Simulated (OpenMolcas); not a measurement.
# Ir⁵⁺ among point charges: CASSCF and CASPT2 levels and susceptibility

Aim: the splitting of the states of Ir⁵⁺ in the field of 4 point charges, its lowest levels with spin-orbit coupling and its magnetic susceptibility.

Program: OpenMolcas 26.06. Level of theory: state-averaged CASSCF and CASPT2, spin-orbit coupling by RASSI with atomic mean-field integrals. These are calculated values, not measurements, unless marked.

## (1) Starting point

```
Species                           : Ir⁵⁺ (iridium, Z = 77, 72 electrons)
Basis                             : ANO-RCC-VDZP [7s6p4d2f], 59 functions
Scalar Hamiltonian                : DKH2, point nucleus
Inactive shells                   : 1s 2s 2p 3s 3p 3d 4s 4p 4d 4f 5s 5p
Active space                      : 4 electrons in 5 orbitals (5d)
Some configurations of this space : 5d4
Orbitals                          : optimised for each spin and parity, averaged over all roots
```

Outer shells as boxes (Hund's rule):

5d4
```
5d [↑ ][↑ ][↑ ][↑ ][  ]
```

The ion sits among 4 point charges of -0.8 e arranged as a square (D4h), 1.78 Å from the ion.

Each step is its own input file, run in one work folder so that later steps find the files of earlier ones. Labels, J, g values, rates, χT and fits are worked out afterwards by a script from the matrices that RASSI stores. The input lists half of the charges; inversion (Group=XYZ) makes the rest.

## (2) GATEWAY and SEWARD: basis and integrals

a.inp reads:

```
&GATEWAY
Coord
1

Ir 0.0 0.0 0.0
Basis=ANO-RCC-VDZP
Group=XYZ
NoMove
AngMom=0.0 0.0 0.0
AMFI
XField
2 Angstrom 0
1.780000 0.000000 0.000000 -0.800000
0.000000 1.780000 0.000000 -0.800000
&SEWARD
```

Run with:

```sh
> OMP_NUM_THREADS=1 MOLCAS_MEM=1689 MOLCAS_PROJECT=a pymolcas a.inp > a.log
```

What it wrote:

```text
Basis set label: IR.ANO-RCC...7S6P4D2F.

      Electronic valence basis set:
      ------------------
      Associated Effective Charge  77.000000 au
      Associated Actual Charge     77.000000 au
      Nuclear Model: Point charge

      Shell  nPrim  nBasis  Cartesian Spherical Contaminant
         s      24       7        X
         p      21       6        X
         d      15       4                 X
         f      11       2                 X
                  Relativistic Douglas-Kroll-Hess integrals:
                    - DKH order of Hamiltonian: 2
                    - DKH order of Properties : 0
                  Atomic mean-field integrals
```

## (3) Reference wave functions, quintets of even parity, 5 roots

a.inp reads:

```
&RASSCF
FileOrb=start.orb
Symmetry=1
Spin=5
nActEl=4 0 0
Inactive=15 19
Ras2=5 0
CIRoot=5 5 1
SDav=5
CIMx=300
Iter=120 100
PrWF=0.3
OrbListing=Nothing
MaxOrb=0
>>> COPY $Project.JobIph JOB001
```

Run with:

```sh
> OMP_NUM_THREADS=1 MOLCAS_MEM=1689 MOLCAS_PROJECT=a pymolcas a.inp > a.log
```

start.orb holds the contracted functions of the basis, ordered by shell, or the orbitals of the step before.

What it wrote, shortened:

```text
[...]
      Number of active orbitals                  5
[...]
      Spin quantum number                      2.0
[...]
      Active orbitals                            5   0
[...]
      Number of CSFs                             5
      Number of root(s) required                 5
[...]
      Convergence after  7 iterations
[...]
      Natural orbitals and occupation numbers for root  1
      sym 1:   1.000000   1.000000   1.000000   1.000000   0.000000
      Natural orbitals and occupation numbers for root  2
      sym 1:   0.000000   1.000000   1.000000   1.000000   1.000000
      Natural orbitals and occupation numbers for root  3
      sym 1:   0.000000   1.000000   1.000000   1.000000   1.000000
::    RASSCF root number  1 Total energy: -17809.97102490
::    RASSCF root number  2 Total energy: -17809.94594706
::    RASSCF root number  3 Total energy: -17809.91293746
::    RASSCF root number  4 Total energy: -17809.91293746
::    RASSCF root number  5 Total energy: -17809.90723728
```

## (4) Reference wave functions, triplets of even parity, 45 roots

a.inp reads:

```
&RASSCF
FileOrb=start.orb
Symmetry=1
Spin=3
nActEl=4 0 0
Inactive=15 19
Ras2=5 0
CIRoot=45 45 1
SDav=45
CIMx=300
Iter=120 100
PrWF=0.3
OrbListing=Nothing
MaxOrb=0
>>> COPY $Project.JobIph JOB002
```

What it wrote, shortened:

```text
[...]
      Number of active orbitals                  5
[...]
      Spin quantum number                      1.0
[...]
      Active orbitals                            5   0
[...]
      Number of CSFs                            45
      Number of root(s) required                45
[...]
      Convergence after  7 iterations
[...]
      Natural orbitals and occupation numbers for root  1
      sym 1:   1.040914   0.937331   0.787732   1.193944   0.040079
      Natural orbitals and occupation numbers for root  2
      sym 1:   0.937331   1.193944   0.787732   1.040914   0.040079
      Natural orbitals and occupation numbers for root  3
      sym 1:   1.009045   0.990484   0.982531   0.990484   0.027456
::    RASSCF root number  1 Total energy: -17809.87410526
::    RASSCF root number  2 Total energy: -17809.87410526
::    RASSCF root number  3 Total energy: -17809.87400558
[...]
::    RASSCF root number 27 Total energy: -17809.80686334
::    RASSCF root number 28 Total energy: -17809.80069957
::    RASSCF root number 29 Total energy: -17809.79780644
::    RASSCF root number 30 Total energy: -17809.79780644
```

## (5) CASSCF: singlets of even parity, 50 roots

a.inp reads:

```
&RASSCF
FileOrb=start.orb
Symmetry=1
Spin=1
nActEl=4 0 0
Inactive=15 19
Ras2=5 0
CIRoot=50 50 1
SDav=50
CIMx=300
Iter=120 100
PrWF=0.3
OrbListing=Nothing
MaxOrb=0
>>> COPY $Project.JobIph JOB003
```

What it wrote, shortened:

```text
[...]
      Number of active orbitals                  5
[...]
      Spin quantum number                      0.0
[...]
      Active orbitals                            5   0
[...]
      Number of CSFs                            50
      Number of root(s) required                50
[...]
      Convergence after  7 iterations
[...]
      Natural orbitals and occupation numbers for root  1
      sym 1:   1.391058   0.552853   0.102220   1.391058   0.562812
      Natural orbitals and occupation numbers for root  2
      sym 1:   1.117509   0.873536   0.030898   1.290414   0.687642
      Natural orbitals and occupation numbers for root  3
      sym 1:   1.117509   0.873536   0.687642   1.290414   0.030898
::    RASSCF root number  1 Total energy: -17809.83565813
::    RASSCF root number  2 Total energy: -17809.83406653
::    RASSCF root number  3 Total energy: -17809.83406653
[...]
::    RASSCF root number 27 Total energy: -17809.75835348
::    RASSCF root number 28 Total energy: -17809.75280742
::    RASSCF root number 29 Total energy: -17809.74864686
::    RASSCF root number 30 Total energy: -17809.74708440
```

## (6) State interaction with spin-orbit coupling

a.inp reads:

```
&RASSI
NrOfJobIphs=3 5 45 50
1 2 3 4 5
1 2 3 4 5 6 7 8 9 10 11 12 13 14 15 16 17 18 19 20 21 22 23 24 25 26 27
28 29 30 31 32 33 34 35 36 37 38 39 40 41 42 43 44 45
1 2 3 4 5 6 7 8 9 10 11 12 13 14 15 16 17 18 19 20 21 22 23 24 25 26 27
28 29 30 31 32 33 34 35 36 37 38 39 40 41 42 43 44 45 46 47 48 49 50
IphNames
JOB001
JOB002
JOB003
EJob
SpinOrbit
DIPRint=1.0
SOCoupling=1000.0
Subsets=2
Property=9
'ANGMOM' 1 'ANGMOM' 2 'ANGMOM' 3 'MLTPL  1' 1 'MLTPL  1' 2 'MLTPL  1' 3
'AMFI' 1 'AMFI' 2 'AMFI' 3
SOProperty=3
'ANGMOM' 1 'ANGMOM' 2 'ANGMOM' 3
```

Run with:

```sh
> OMP_NUM_THREADS=1 MOLCAS_MEM=1689 MOLCAS_PROJECT=a pymolcas a.inp > a.log
```

What it wrote, shortened:

```text
SPIN-FREE ENERGIES:
  (Shifted by EMIN (a.u.) =     -17809.9710248973)
 SF State       Relative EMIN(au)   Rel lowest level(eV)    D:o, cm**(-1)      L_eff
     1             0.0000000000        0.0000000000              0.0000         2.0
     2             0.0250778394        0.6824027752           5503.9496         2.0
     3             0.0580874355        1.5806396446          12748.7185         2.0
     4             0.0580874355        1.5806396446          12748.7185         2.0
     5             0.0637876223        1.7357496275          13999.7649         2.0
     6             0.0969196421        2.6373178149          21271.4027         4.6
     7             0.0969196421        2.6373178149          21271.4027         4.6
     8             0.0970193131        2.6400300020          21293.2780         4.7
     9             0.0986264426        2.6837622242          21646.0021         4.5
    10             0.1063854432        2.8948953854          23348.9059         4.5
[...]
Eigenvalues of complex Hamiltonian:
   -----------------------------------
  (Shifted by EMIN (a.u.) =     -17809.9710248973)
 SO State       Relative EMIN(au)   Rel lowest level(eV)    D:o, cm**(-1)     J-value
     1            -0.0499156355        0.0000000000              0.0000         0.7
     2            -0.0381311271        0.3206728095           2586.4006         1.2
     3            -0.0254936257        0.6645567408           5360.0116         1.7
     4            -0.0254936257        0.6645567408           5360.0116         1.7
     5            -0.0171431771        0.8917840238           7192.7232         2.0
     6             0.0039875355        1.4667800041          11830.3786         2.0
     7             0.0065877901        1.5375365363          12401.0685         1.7
     8             0.0078146030        1.5709198167          12670.3228         1.8
     9             0.0078146030        1.5709198167          12670.3228         1.8
    10             0.0135775976        1.7277388888          13935.1539         1.7
    11             0.0135775976        1.7277388888          13935.1539         1.7
[...]
```

These steps: 23 s of run time, 1 thread of Arm Neoverse V2, shared host.

Spin-free states, with their symmetry labels:

```tsv
state	degeneracy	E (cm-1)	free-ion L (%)
5B1	1	0	D (100)
5B2	1	5504	D (100)
5E	2	12749	D (100)
5A1	1	14000	D (100)
3E	2	21271	H (69)
3B1	1	21293	H (72)
3A2	1	21646	H (68)
3A1	1	23349	H (51)
3E	2	24407	H (29)
3B1	1	25486	F (56)
3A2	1	25874	H (48)
3E	2	26483	F (46)
3B2	1	26704	H (78)
3E	2	27892	H (51)
3A2	1	28278	P (72)
3B2	1	28608	F (77)
1A1	1	29710	I (89)
1E	2	30059	I (88)
3E	2	30374	H (40)
1B1	1	30481	I (88)
3A1	1	30554	G (65)
3E	2	31902	H (35)
3A2	1	32097	F (54)
1A1	1	33084	G (44)
```

With spin-orbit coupling:

```tsv
E (cm-1)	Degeneracy	Label	2S+1	g
0.0	1	A1	5	
2586	1	A2	5	
5360	2	E	5	0.00 0.00 0.47
7193	1	B1	5	
11830	1	B2	5	
12401	1	A1	5	
12670	2	E	5	0.00 0.00 5.11
13935	2	E	5	0.00 0.00 2.31
15041	1	A2	5	
15159	1	A1	5	
18235	1	B1	5	
18524	1	B2	5	
18701	2	E	5	0.00 0.00 3.15
18840	1	A2	5	
20545	1	A1	3	
20862	2	E	3	0.00 0.00 0.58
21002	1	B2	5	
21724	2	E	5	0.00 0.00 6.11
21903	1	B1	5	
24430	1	A1	3	
25000	2	E	3	0.00 0.00 4.98
25071	1	B2	3	
25490	1	B1	3	
26079	2	E	3	0.00 0.00 0.83
```

The table of states holds 24 of 76 computed; the rest, higher up, is left out. Principal g values are given for doublets only; a zero marks a field direction without first-order Zeeman splitting.

Powder χT (cm³ K/mol): 0.00 at 2 K, 0.00 at 5 K, 0.00 at 10 K, 0.01 at 20 K, 0.02 at 50 K, 0.04 at 100 K, 0.05 at 150 K, 0.07 at 200 K, 0.09 at 250 K, 0.11 at 300 K.

Orbitals of the lowest block (energies include the constant potential of the surroundings):

```tsv
shell	space	energy (hartree)	mean occupation	⟨r²⟩ (bohr²)
1s	inactive	-2807.6588	2.000	0.000388
2s	inactive	-498.1142	2.000	0.00633
2p	inactive	-434.9820	6.000	0.00529
3s	inactive	-120.0179	2.000	0.0413
3p	inactive	-101.1131	6.000	0.0421
3d	inactive	-79.2933	10.000	0.0352
4s	inactive	-27.9933	2.000	0.203
4p	inactive	-21.6472	6.000	0.229
4d	inactive	-13.4970	10.000	0.264
4f	inactive	-4.4355	14.000	0.339
5s	inactive	-5.5848	2.000	1.09
5p	inactive	-3.7755	6.000	1.38
5d	RAS2		4.000	2.33
```

[end of part 1 of 2]
